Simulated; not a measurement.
# GaAs: a test of stability by relaxation

Aim: for GaAs, break the symmetry and see whether a relaxation comes back.

Computed with an electronic-structure code (DFT PBE, scalar-relativistic, plane waves, PAW, unless a step's input says otherwise).

2 further runs of the same task are left out: 2 set aside as unsound or not needed.

### Step 1. The structure to begin with

The structure is cubic, space group F-43m (No. 216). The conventional cell has a = 5.745 Å, b = 5.745 Å, c = 5.745 Å, α = 90.00°, β = 90.00°, γ = 90.00°. Ga (site symmetry -43m) is surrounded by 4 As at 2.49 Å. As (site symmetry -43m) has 4 Ga at 2.49 Å as nearest neighbours.

As a file:

```cif
data_structure
_symmetry_space_group_name_H-M 'F-43m'
_symmetry_Int_Tables_number 216
_cell_length_a 5.7454
_cell_length_b 5.7454
_cell_length_c 5.7454
_cell_angle_alpha 90.000
_cell_angle_beta 90.000
_cell_angle_gamma 90.000
_cell_volume 189.65
loop_
_atom_site_label
_atom_site_type_symbol
_atom_site_symmetry_multiplicity
_atom_site_Wyckoff_symbol
_atom_site_fract_x
_atom_site_fract_y
_atom_site_fract_z
_atom_site_occupancy
Ga1 Ga 4 a 0.00000 0.00000 0.00000 1
As1 As 4 d 0.75000 0.25000 0.25000 1
```

It is built from the cell relaxed beforehand with the same method (23.71 Å³/atom).

### Step 2. The undisturbed cell

File input.yaml:

```yaml
crystal:
  lattice:
    - [0.0, -2.8726922755, -2.8726922755]
    - [-2.8726922755, 0.0, -2.8726922755]
    - [2.8726922755, 2.8726922755, -5.7453845509]
  atoms:
    - { symbol: Ga, position: [0.0, 0.0, 0.0] }
    - { symbol: Ga, position: [0.5, 0.5, 0.5] }
    - { symbol: As, position: [0.375, 0.375, 0.875] }
    - { symbol: As, position: [0.875, 0.875, 0.375] }
basis:
  ecutwfc: 420
kpoints:
  mp_grid: { grid: [12, 12, 10] }
hamiltonian:
  xc: pbe
scf:
  occupations: { method: gaussian, width: 0.03 }
output:
  forces: true
  stress: true
  eigenvalues: true
```

Launch:

```
> dft run input.yaml --threads 1 --pin off --max-ram 2560MiB --backend cpu --events-out ev --progress --plain --runs-dir out
```

Log:

```text
Warning: crystal.symmetry: narrowed to the stabiliser of the k-point mesh — unitary ops 12 → 4; excluded 8 operations that carry a point of the 12×12×10 mesh (shift [0, 0, 0]) off the mesh (the run samples exactly the mesh kpoints.mp_grid names, as under crystal.symmetry.detect: false, and its converged state has the mesh's symmetry, not the crystal's; ε∞, the Born charges and the force constants of a linear response (`dielectric:` by the response, `phonons.method: dfpt`) are averaged over those of the crystal's operations that the state keeps within a tolerance, where `mesh_tensors`, `unaveraged_element` or `gamma_mean_max_change_ev_ang2` stands beside them; a row that `dielectric.field_direction` solves alone is averaged likewise, with nothing beside; a Γ-centred mesh of equal divisions is mapped onto itself by every operation and keeps the whole group, as does a half-shifted one under kpoints.further_shifts: images)
Warning: RAYON_NUM_THREADS=1 ignored (pool sized by the plan → 1); use --threads N
Engine: dft, x86_64-unknown-linux-gnu
Pseudopotentials: kind: paw
Pseudopotential: Ga, paw, valence charge 13, recommended cutoff 420 eV (normal), Ga.paw
Pseudopotential: As, paw, valence charge 15, recommended cutoff 420 eV (normal), As.paw
Functional definition: PBE
  parameter kappa = 0.804
  parameter beta = 0.06672455060314922
  exchange = pbe_x(kappa = kappa, mu = beta*pi^2/3)
  correlation = pbe_c(beta = beta)
Crystal: 4 atoms, lattice volume = 94.826 Å³
Basis set: ecut = 420 eV, 1853 PW (Γ), exchange–correlation on 60×60×96 points (8 copies of the dense FFT grid, shifted against one another)
Bands: 34, of which v1, the nominal top of the filled ones, is band 28 counted from 1 (27 counted from 0)
Symmetry: 4 space group operations
k-points: 398 of 1440 (time reversal used)
Non-local potential: Ga, projectors of the file, l = 0: 2, l = 1: 2, l = 2: 3, l = 3: 1
Non-local potential: As, projectors of the file, l = 0: 2, l = 1: 2, l = 2: 3, l = 3: 1
PAW form: soft (Blöchl's): semilocal exchange-correlation on the pseudo side does not see the compensation charge
PAW one-centre angular grid: Ga, 590 points (default); XC on 64 Gauss nodes
PAW one-centre angular grid: As, 590 points (default); XC on 64 Gauss nodes
Initial density: superposition of atomic densities (neutral atoms: chi_scale 0, normalization atom), corrected by the library's trained network
Initial wavefunctions: pseudopotential atomic-orbital guess
Functional: x = pbe(κ = 0.804, μ = 0.2195149727645171), c = pbe(β = 0.06672455060314922)
SCF iter   1: F=—  HF=-17279.724403 eV  |F-HF|=—  |Δ(HF+E_count)|=         —  Δρ=1.95e-3  dr2=6.32e-3  ethr=1.77e-3  ⟨swp⟩=6.1  Hψ=50289  notcnv=0
preconditioner: auto → Resta (q_TF=auto, 2.499 Å⁻¹)  ε∞=3.5  [insulator: Δε(μ)=0.151 eV  Ē_g=14.494 eV  σ=0.030 eV  W_gap=1.00  n_scr=28 (ndim 8)  ℏωp=22.9 eV  f_vac=0.103  D(μ)=0.00/eV (n_scr^D=0)  ε∞_Penn≈3.5]
SCF iter   2: F=—  HF=-17279.721933 eV  |F-HF|=—  |Δ(HF+E_count)|=   2.47e-3  Δρ=1.11e-3  dr2=1.66e-3  ethr=1.13e-5  ⟨swp⟩=2.0  Hψ=24950  notcnv=0  defer=378
SCF iter   3: F=—  HF=-17279.721776 eV  |F-HF|=—  |Δ(HF+E_count)|=   1.57e-4  Δρ=5.15e-4  dr2=3.61e-4  ethr=2.96e-6  ⟨swp⟩=2.0  Hψ=20111  notcnv=0  defer=145
automatic band count: iteration 3 solves 33 bands in place of 34: the levels show a gap, and the empty bands left out lie too high to hold charge; the band table lists the bands solved (type scf.n_extra_bands for more)
SCF iter   4: F=—  HF=-17279.721740 eV  |F-HF|=—  |Δ(HF+E_count)|=   3.56e-5  Δρ=2.20e-4  dr2=6.17e-5  ethr=6.44e-7  ⟨swp⟩=2.0  Hψ=20111  notcnv=0  defer=145
SCF iter   5: F=—  HF=-17279.721786 eV  |F-HF|=—  |Δ(HF+E_count)|=   4.55e-5  Δρ=7.39e-5  dr2=4.75e-6  ethr=1.10e-7  ⟨swp⟩=2.0  Hψ=20111  notcnv=0  defer=145
SCF iter   6: F=—  HF=-17279.721789 eV  |F-HF|=—  |Δ(HF+E_count)|=   3.27e-6  Δρ=1.59e-5  dr2=2.09e-7  ethr=8.47e-9  ⟨swp⟩=2.2  Hψ=23061  notcnv=0  defer=145
SCF iter   7: F=-17279.721790 eV  HF=-17279.721790 eV  |F-HF|=6.15e-8  |Δ(HF+E_count)|=   5.39e-7  Δρ=5.81e-6  dr2=2.10e-8  ethr=1.79e-10  ⟨swp⟩=6.4  Hψ=56481  notcnv=0
SCF 1 converged in 7 iterations: F = -17279.721790 eV  dr2 = 2.10e-8
SCF converged after 7 iterations
Free energy (F): -17279.721790 eV
Harris-Foulkes:  -17279.721790 eV  (|F-HF|=6.15e-8)
Internal energy: -17279.721790 eV  (E = F + TS)
E sigma→0 (E₀):  -17279.721790 eV
Entropy (-TS):   -0.000000 eV (-0.000 meV/atom)
Fermi energy:    7.624847 eV
--- Per-component energies (eV) ---
  E_band       = -654.867798
  E_kinetic    = 436.362977
  E_local      = -7970.689891  (includes V_loc(G=0)·N_el)
  E_nonlocal   = -491.554268
  E_hartree    = 4001.965119
  E_xc         = -295.673611
  E_vxc        = -273.264814  (∫ρ·V_xc dr)
  E_paw        = -7648.808644  (= ΣΔE_a)
  E_vpaw       = -359.665740  (= ΣTr[D̂ρ^β])
  E_aug_tail   = -0.000216  (compensation charges beyond the density's cutoff)
  E_ewald      = -5311.323255
  E_smearing   = -0.000000  (= −TS)
  E_closure    = 0.000000  (closes the sum)
  Σ components = -17279.721790   (vs F -17279.721790, Δ=0.00e0)
--- Forces (eV/Å), atoms counted from 1 ---
  atom   1  Ga    -0.00042348    -0.00042348     0.00042381
  atom   2  Ga    -0.00042348    -0.00042348     0.00042381
  atom   3  As     0.00042346     0.00042346    -0.00042374
  atom   4  As     0.00042346     0.00042346    -0.00042374
  max |Σ_I F_I| component: 1.38e-7 eV/Å
--- Stress (GPa, compression-positive) ---
        0.007665      -0.000692       0.000659
       -0.000692       0.007665       0.000659
        0.000659       0.000659       0.007693
  P = ⅓ Tr σ = 0.0077 GPa (0.077 kbar)
--- Band table (eV; the first three rows and the last of 398) ---
  k-point 0: bands = ["-27.5456", "-27.5455", "-27.5455", "-27.5454", "-27.5448", "-27.5448", "-27.5374", "-27.5374", "-27.5372", "-27.5372", "-7.2261", "-7.1598", "-7.1598", "-7.1598", "-7.1432", "-7.1432", "-7.0921", "-7.0921", "-7.0888", "-7.0888", "-4.8501", "-3.2323", "1.1638", "6.4725", "6.4725", "7.5414", "7.5416", "7.5416", "7.7024", "8.4146", "11.2676", "11.2677", "11.2677"]
  k-point 1: bands = ["-27.5456", "-27.5454", "-27.5454", "-27.5454", "-27.5448", "-27.5448", "-27.5374", "-27.5374", "-27.5372", "-27.5372", "-7.2246", "-7.1617", "-7.1593", "-7.1593", "-7.1434", "-7.1434", "-7.0921", "-7.0921", "-7.0891", "-7.0891", "-4.8225", "-3.2965", "1.2836", "6.4913", "6.4913", "6.8201", "7.5024", "7.5024", "8.3099", "8.4341", "11.3012", "11.3271", "11.3271"]
  k-point 2: bands = ["-27.5456", "-27.5454", "-27.5454", "-27.5454", "-27.5448", "-27.5448", "-27.5374", "-27.5374", "-27.5373", "-27.5372", "-7.2204", "-7.1670", "-7.1578", "-7.1578", "-7.1443", "-7.1443", "-7.0921", "-7.0921", "-7.0896", "-7.0896", "-4.7408", "-3.4686", "1.6218", "5.9764", "6.5472", "6.5472", "7.3952", "7.3952", "8.4920", "8.7780", "11.4745", "11.4883", "11.4883"]
  k-point 397: bands = ["-27.5456", "-27.5456", "-27.5446", "-27.5446", "-27.5444", "-27.5444", "-27.5375", "-27.5375", "-27.5369", "-27.5369", "-7.2371", "-7.2371", "-7.1340", "-7.1340", "-7.1296", "-7.1296", "-7.1009", "-7.1009", "-7.0862", "-7.0862", "-2.9617", "-2.9617", "1.4626", "1.4626", "4.5021", "4.5021", "5.6342", "5.6342", "9.7410", "9.7410", "12.0962", "12.0962", "13.6704"]
```

Run time: 44 s. Hardware: 1 thread of Intel Xeon 6975P-C (Granite Rapids), shared host; peak memory 1.1 GiB.

The cell is repeated 2 times, 4 atoms in all. Reference values: F = -17279.7218 eV; pressure 0.01 GPa; largest force 0.001 eV/Å; gap on the mesh 0.16 eV.

### Step 3. The disturbance

Atom 2 moved 0.30 Å. Displacements in the unstrained cell, with the mean shift removed:

```
atom  ux (Å)  uy (Å)  uz (Å)
 Ga1  -0.033  -0.041  -0.053
 Ga2   0.098   0.124   0.160
 As3  -0.033  -0.041  -0.053
 As4  -0.033  -0.041  -0.053
```

### Step 4. The disturbed cell, one point

File input.yaml:

```yaml
crystal:
  lattice:
    - [0.0, -2.8726922755, -2.8726922755]
    - [-2.8726922755, 0.0, -2.8726922755]
    - [2.8726922755, 2.8726922755, -5.7453845509]
  atoms:
    - { symbol: Ga, position: [0.0125850461, 0.009590021, -0.0018031731] }
    - { symbol: Ga, position: [0.4622448616, 0.4712299371, 0.5054095193] }
    - { symbol: As, position: [0.3875850461, 0.384590021, 0.8731968269] }
    - { symbol: As, position: [0.8875850461, 0.884590021, 0.3731968269] }
basis:
  ecutwfc: 420
kpoints:
  mp_grid: { grid: [12, 12, 10] }
hamiltonian:
  xc: pbe
scf:
  occupations: { method: gaussian, width: 0.03 }
output:
  forces: true
  stress: true
  eigenvalues: true
```

Launch:

```
> dft run input.yaml --threads 1 --pin off --max-ram 2560MiB --backend cpu --events-out ev --progress --plain --runs-dir out
```

Log:

```text
Warning: RAYON_NUM_THREADS=1 ignored (pool sized by the plan → 1); use --threads N
[... 9 set-up lines as earlier in the session ...]
Crystal: 4 atoms, lattice volume = 94.826 Å³
Basis set: ecut = 420 eV, 1853 PW (Γ), exchange–correlation on 60×60×96 points (8 copies of the dense FFT grid, shifted against one another)
Bands: 34, of which v1, the nominal top of the filled ones, is band 28 counted from 1 (27 counted from 0)
Symmetry: 1 space group operations
Space group: P1 (ITA 1), of the structure as read, at distance tolerance 4.6e-5 Å
k-points: 724 of 1440 (time reversal used)
[... 8 set-up lines as earlier in the session ...]
SCF iter   1: F=—  HF=-17279.447377 eV  |F-HF|=—  |Δ(HF+E_count)|=         —  Δρ=1.82e-3  dr2=5.29e-3  ethr=1.77e-3  ⟨swp⟩=6.1  Hψ=93474  notcnv=0
preconditioner: auto → Resta (q_TF=auto, 2.499 Å⁻¹)  ε∞=3.5  [insulator: Δε(μ)=0.067 eV  Ē_g=14.489 eV  σ=0.030 eV  W_gap=0.88  n_scr=28 (ndim 8)  ℏωp=22.9 eV  f_vac=0.097  D(μ)=0.02/eV (n_scr^D=0)  ε∞_Penn≈3.5]
SCF iter   2: F=—  HF=-17279.445014 eV  |F-HF|=—  |Δ(HF+E_count)|=   2.36e-3  Δρ=1.04e-3  dr2=1.38e-3  ethr=9.45e-6  ⟨swp⟩=2.0  Hψ=43358  notcnv=0  defer=440
SCF iter   3: F=—  HF=-17279.444823 eV  |F-HF|=—  |Δ(HF+E_count)|=   1.91e-4  Δρ=4.60e-4  dr2=3.06e-4  ethr=2.47e-6  ⟨swp⟩=2.0  Hψ=36461  notcnv=0  defer=149
automatic band count: iteration 3 solves 33 bands in place of 34: the levels show a gap, and the empty bands left out lie too high to hold charge; the band table lists the bands solved (type scf.n_extra_bands for more)
SCF iter   4: F=—  HF=-17279.444808 eV  |F-HF|=—  |Δ(HF+E_count)|=   1.49e-5  Δρ=1.98e-4  dr2=4.78e-5  ethr=5.46e-7  ⟨swp⟩=2.0  Hψ=36509  notcnv=0  defer=149
SCF iter   5: F=—  HF=-17279.444843 eV  |F-HF|=—  |Δ(HF+E_count)|=   3.47e-5  Δρ=5.69e-5  dr2=3.79e-6  ethr=8.54e-8  ⟨swp⟩=2.0  Hψ=40130  notcnv=0  defer=149
SCF iter   6: F=—  HF=-17279.444846 eV  |F-HF|=—  |Δ(HF+E_count)|=   3.59e-6  Δρ=2.17e-5  dr2=4.97e-7  ethr=6.76e-9  ⟨swp⟩=2.0  Hψ=40130  notcnv=0  defer=149
SCF iter   7: F=-17279.444847 eV  HF=-17279.444846 eV  |F-HF|=1.08e-7  |Δ(HF+E_count)|=   4.31e-8  Δρ=8.98e-6  dr2=6.03e-8  ethr=1.79e-10  ⟨swp⟩=7.2  Hψ=115558  notcnv=0
SCF 1 converged in 7 iterations: F = -17279.444847 eV  dr2 = 6.03e-8
SCF converged after 7 iterations
Free energy (F): -17279.444847 eV
Harris-Foulkes:  -17279.444846 eV  (|F-HF|=1.08e-7)
Internal energy: -17279.444838 eV  (E = F + TS)
E sigma→0 (E₀):  -17279.444842 eV
Entropy (-TS):   -0.000008 eV (-0.002 meV/atom)
Fermi energy:    7.986326 eV
--- Per-component energies (eV) ---
  E_band       = -656.288639
  E_kinetic    = 436.720897
  E_local      = -7986.174159  (includes V_loc(G=0)·N_el)
  E_nonlocal   = -491.774453
  E_hartree    = 4008.689296
  E_xc         = -295.875198
  E_vxc        = -273.503755  (∫ρ·V_xc dr)
  E_paw        = -7648.393419  (= ΣΔE_a)
  E_vpaw       = -358.941168  (= ΣTr[D̂ρ^β])
  E_aug_tail   = -0.000216  (compensation charges beyond the density's cutoff)
  E_ewald      = -5302.637586
  E_smearing   = -0.000008  (= −TS)
  E_closure    = -0.000000  (closes the sum)
  Σ components = -17279.444847   (vs F -17279.444847, Δ=0.00e0)
--- Forces (eV/Å), atoms counted from 1 ---
  atom   1  Ga     0.02718713     0.01217719    -0.10343974
  atom   2  Ga    -0.43224320    -0.86420320    -1.28410314
  atom   3  As     0.11897379     0.13817786     0.02208618
  atom   4  As     0.28609006     0.71385628     1.36546714
  max |Σ_I F_I| component: 1.04e-5 eV/Å
--- Stress (GPa, compression-positive) ---
        1.141906      -1.601176      -1.038779
       -1.601176       0.944892      -0.430290
       -1.038779      -0.430290       0.557476
  P = ⅓ Tr σ = 0.8814 GPa (8.814 kbar)
--- Band table (eV; the first three rows and the last of 724) ---
  k-point 0: bands = ["-27.6164", "-27.6160", "-27.6102", "-27.6070", "-27.6020", "-27.5001", "-27.4981", "-27.4634", "-27.4542", "-27.4511", "-7.2978", "-7.2367", "-7.2291", "-7.2242", "-7.2049", "-7.2038", "-7.1657", "-7.1558", "-7.1510", "-7.1419", "-4.8618", "-3.2367", "1.0812", "6.0749", "6.6704", "7.2748", "7.3998", "7.6934", "8.0450", "8.5110", "11.0450", "11.2826", "11.3416"]
  k-point 1: bands = ["-27.6164", "-27.6160", "-27.6102", "-27.6070", "-27.6020", "-27.5001", "-27.4981", "-27.4634", "-27.4542", "-27.4511", "-7.2968", "-7.2381", "-7.2303", "-7.2226", "-7.2047", "-7.2040", "-7.1659", "-7.1561", "-7.1509", "-7.1419", "-4.8348", "-3.3016", "1.2018", "6.0908", "6.6304", "6.7939", "7.2484", "7.9476", "8.2759", "8.5610", "11.0454", "11.3426", "11.3985"]
  k-point 2: bands = ["-27.6164", "-27.6160", "-27.6102", "-27.6070", "-27.6020", "-27.5001", "-27.4981", "-27.4634", "-27.4542", "-27.4511", "-7.2938", "-7.2430", "-7.2304", "-7.2201", "-7.2046", "-7.2042", "-7.1662", "-7.1569", "-7.1507", "-7.1419", "-4.7544", "-3.4746", "1.5418", "5.8864", "6.1412", "6.7288", "7.1529", "7.8914", "8.5109", "8.8532", "11.0875", "11.5173", "11.5729"]
  k-point 723: bands = ["-27.6159", "-27.6155", "-27.6102", "-27.6071", "-27.6015", "-27.5001", "-27.4981", "-27.4625", "-27.4541", "-27.4508", "-7.3169", "-7.3033", "-7.2126", "-7.2017", "-7.1901", "-7.1870", "-7.1758", "-7.1518", "-7.1512", "-7.1458", "-3.1672", "-2.9859", "1.3798", "2.2673", "4.2241", "4.6434", "5.3886", "5.5700", "9.2336", "9.6808", "12.0836", "12.4399", "13.0400"]
```

Run time: 82 s. Hardware: 1 thread of Intel Xeon 6975P-C (Granite Rapids), shared host; peak memory 1.7 GiB.

[end of part 1 of 2]
